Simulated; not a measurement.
# Re4Au: a trial structure relaxed, part 2 of 2

Aim: relax a trial structure of Re4Au and see where it ends.

DFT PBE, scalar-relativistic, plane waves, PAW. The steps go on from the part before.

## 4. Spin check on a coarse mesh

The input, input.yaml:

```yaml
crystal:
  lattice:
    - [4.5808104286, 0.0, 0.0]
    - [0.0, 4.5808104286, 0.0]
    - [0.0, 0.0, 4.5808104286]
  atoms:
    - { symbol: Re, position: [0.308645546, 0.691354454, 0.691354454], spin: 1.0 }
    - { symbol: Re, position: [0.691354454, 0.308645546, 0.691354454], spin: 1.0 }
    - { symbol: Re, position: [0.691354454, 0.691354454, 0.308645546], spin: 1.0 }
    - { symbol: Re, position: [0.308645546, 0.308645546, 0.308645546], spin: 1.0 }
    - { symbol: Au, position: [0.0, 0.0, 0.0] }
basis:
  ecutwfc: 420
kpoints:
  mp_grid: { grid: [4, 4, 4] }
hamiltonian:
  xc: pbe
scf:
  occupations: { method: gaussian, width: 0.1 }
  lower_state_search: "off"
output:
  forces: true
  stress: true
  eigenvalues: true
  populations: true
magnetization:
  spin_polarized: true
```

Started as:

```sh
$ dft run input.yaml --threads 1 --pin off --max-ram 2560MiB --backend cpu --events-out ev --progress --plain --runs-dir out
```

The program printed, shortened:

```text
[...]
SCF converged after 14 iterations
Magnetization: -0.0000 μB (39.5000 up, 39.5000 down)
Absolute magnetization: 0.0000 μB (∫|ρ↑−ρ↓|, with the PAW one-centre terms)
Spin contamination: 0.0000 ħ² per cell (⟨S²⟩ above its minimum at these occupations)
Per-site moments (μB) at R_I (Å): [(-4.6881424686672823e-7, 1.0101524320061717), (-4.68814246765636e-7, 1.0101524320061717), (-4.6881424687473577e-7, 1.0101524320061717), (-4.688142467192929e-7, 1.0101524320061714), (-5.440932139303468e-7, 1.0101524320061714)]
Free energy (F): -56613.959438 eV
[...]
E sigma→0 (E₀):  -56613.944278 eV
Entropy (-TS):   -0.030320 eV (-6.064 meV/atom)
Fermi energy:    18.108663 eV
[...]
--- Forces (eV/Å), atoms counted from 1 ---
  atom   1  Re     0.01101234    -0.01101234    -0.01101234
  atom   2  Re    -0.01101234     0.01101234    -0.01101234
  atom   3  Re    -0.01101234    -0.01101234     0.01101234
  atom   4  Re     0.01101234     0.01101234     0.01101234
  atom   5  Au    -0.00000000     0.00000000    -0.00000000
[...]
--- Stress (GPa, compression-positive) ---
        0.355186       0.000000      -0.000000
       -0.000000       0.355186       0.000000
        0.000000       0.000000       0.355186
  P = ⅓ Tr σ = 0.3552 GPa (3.552 kbar)
--- Band table (eV; the first three rows and the last of 20) ---
[...]
--- Löwdin populations: 5 sites ---
  site symbol       q [e]    m [muB]
     0     Re     14.8922    -0.0000
     1     Re     14.8922    -0.0000
     2     Re     14.8922    -0.0000
     3     Re     14.8922    -0.0000
     4     Au     18.6078    -0.0000
  spilling = 0.010423 (of n_electrons = 79.000000)
```

Wall time 12 s (1 thread of Intel Xeon Platinum 8259CL at 2.50GHz (Skylake/Cascade Lake), shared host); peak memory 0.41 GiB.

Site by site:

```
atom  Löwdin electrons
 Re1             14.89
 Re2             14.89
 Re3             14.89
 Re4             14.89
 Au5             18.61
```

The Löwdin counts miss 0.82 of the 79 electrons, which the atomic orbitals do not span, so they are no charges.

The same cell is solved with trial moments on Re. The largest site moment that stays is 0.00 μB and the cell's total 0.00 μB. The workflow keeps spin only above 0.25 μB on a site, so the next run goes without spin.

## 5. Relaxation on the finer mesh

The end of the coarse run is made exact in the group found at a tolerance of 0.06 Å and reduced to its primitive cell.

The input, input.yaml:

```yaml
crystal:
  lattice:
    - [4.5808104286, 0.0, 0.0]
    - [0.0, 4.5808104286, 0.0]
    - [0.0, 0.0, 4.5808104286]
  atoms:
    - { symbol: Re, position: [0.308645546, 0.691354454, 0.691354454] }
    - { symbol: Re, position: [0.691354454, 0.308645546, 0.691354454] }
    - { symbol: Re, position: [0.691354454, 0.691354454, 0.308645546] }
    - { symbol: Re, position: [0.308645546, 0.308645546, 0.308645546] }
    - { symbol: Au, position: [0.0, 0.0, 0.0] }
basis:
  ecutwfc: 420
kpoints:
  mp_grid: { grid: [8, 8, 8] }
hamiltonian:
  xc: pbe
scf:
  occupations: { method: gaussian, width: 0.1 }
output:
  forces: true
  stress: true
  eigenvalues: true
relax:
  adjacent_minimum: "off"
  f_tol: 0.01
  max_steps: 80
  cell: { stress_tol: 0.05 }
```

Started as:

```sh
$ dft run input.yaml --threads 1 --pin off --max-ram 2560MiB --backend cpu --events-out ev --progress --plain --runs-dir out
```

The program printed, shortened:

```text
Warning: RAYON_NUM_THREADS=1 ignored (pool sized by the plan → 1); use --threads N
[...]
[... 4 set-up lines as earlier in the session ...]
[...]
Crystal: 5 atoms, lattice volume = 96.123 Å³
Basis set: ecut = 420 eV, 1863 PW (Γ), exchange–correlation on 64×64×64 points (8 copies of the dense FFT grid, shifted against one another)
Bands: 48, of which v1, the nominal top of the filled ones, is band 40 counted from 1 (39 counted from 0)
[... 1 set-up line as earlier in the session ...]
Space group: P-43m (ITA 215), of the structure as read, at distance tolerance 4.6e-5 Å
k-points: 35 of 512 (time reversal used)
[...]
        0.000000       0.000000      -0.001290
  P = ⅓ Tr σ = -0.0013 GPa (-0.013 kbar)
--- Band table (eV; the first three rows and the last of 35) ---
[...]
--- Relaxed structure (3 steps of the walk, 2 accepted, 1 SCFs on fresh bases) ---
  F+E_penalty+E_count = -56613.99466174 eV   max|allowed force component| = 1.828e-4 eV/Å   (the final SCF, on the basis selected at the relaxed cell)
  cell:  # Å, volume = 96.2797 Å³
    - [4.583299876391091, 1.2839532962581572e-34, 3.851859888774472e-34]
    - [1.2839532962581572e-34, 4.583299876391091, -1.925929944387236e-34]
    - [3.851859888774472e-34, -1.925929944387236e-34, 4.583299876391091]
  atoms:
    - { symbol: Re, position: [0.30874241926417606, 0.691257580735824, 0.691257580735824] }
    - { symbol: Re, position: [0.691257580735824, 0.30874241926417606, 0.691257580735824] }
    - { symbol: Re, position: [0.691257580735824, 0.691257580735824, 0.30874241926417606] }
    - { symbol: Re, position: [0.30874241926417606, 0.30874241926417606, 0.30874241926417606] }
    - { symbol: Au, position: [-7.100504524590308e-21, -2.3668348415300787e-21, -5.6057910113104696e-36] }
```

It took 47 s on 1 thread of Intel Xeon Platinum 8259CL at 2.50GHz (Skylake/Cascade Lake), shared host; peak memory 0.46 GiB.

Step by step:

```csv
step,E - E(step 1) (eV/cell),largest force component (eV/Å),pressure (GPa),volume (Å³)
1,0.0000,0.0146,0.27,96.12
2,0.0004,0.0102,-0.38,96.49
3,-0.0001,0.0002,0.00,96.28
4,-0.0002,0.0002,0.00,96.28
```

Step 1 is the start. Step 4 repeats the geometry before it on a plane-wave basis chosen anew for that cell, so its energy need not be comparable with the rows above. Step 2 was tried and not accepted.

|  | before | after | change |
| --- | --- | --- | --- |
| a (Å) | 4.581 | 4.583 | +0.1 % |
| b (Å) | 4.581 | 4.583 | +0.1 % |
| c (Å) | 4.581 | 4.583 | +0.1 % |
| volume (Å³/atom) | 19.22 | 19.26 | +0.2 % |
| shortest distance (Å) | 2.449 | 2.451 | +0.1 % |
| space group (0.01 Å) | P-43m | P-43m | same |

The run keeps the 24 symmetry operations of the start, so it could not have lowered the symmetry.

## 6. What came out

This closing draws on all 2 parts. Changes of volume or cell count from the first structure of part 1.

| quantity | value |
| --- | --- |
| symmetry at the end (tolerance 0.05 Å) | space group P-43m (No. 215) |
| conventional cell | a = 4.583 Å, b = 4.583 Å, c = 4.583 Å, α = 90.00°, β = 90.00°, γ = 90.00° |
| volume | 19.26 Å³/atom |
| energy over the elements | +1.53 eV/atom |
| gap on the mesh | none (metal) |

What this shows: The space group P-43m (No. 215) is kept, and the volume per atom shrinks by 10.5 % from the first guess. The formation energy is positive, so the separate elements lie lower. No finished test with a distortion of lower symmetry is shown, so the end may be a saddle point. The runs treat Au, Re without spin-orbit coupling. Where forces pass 15 eV/Å atoms stand far too close, the PAW spheres overlap strongly and those numbers are rough. Other magnetic orders were not searched.
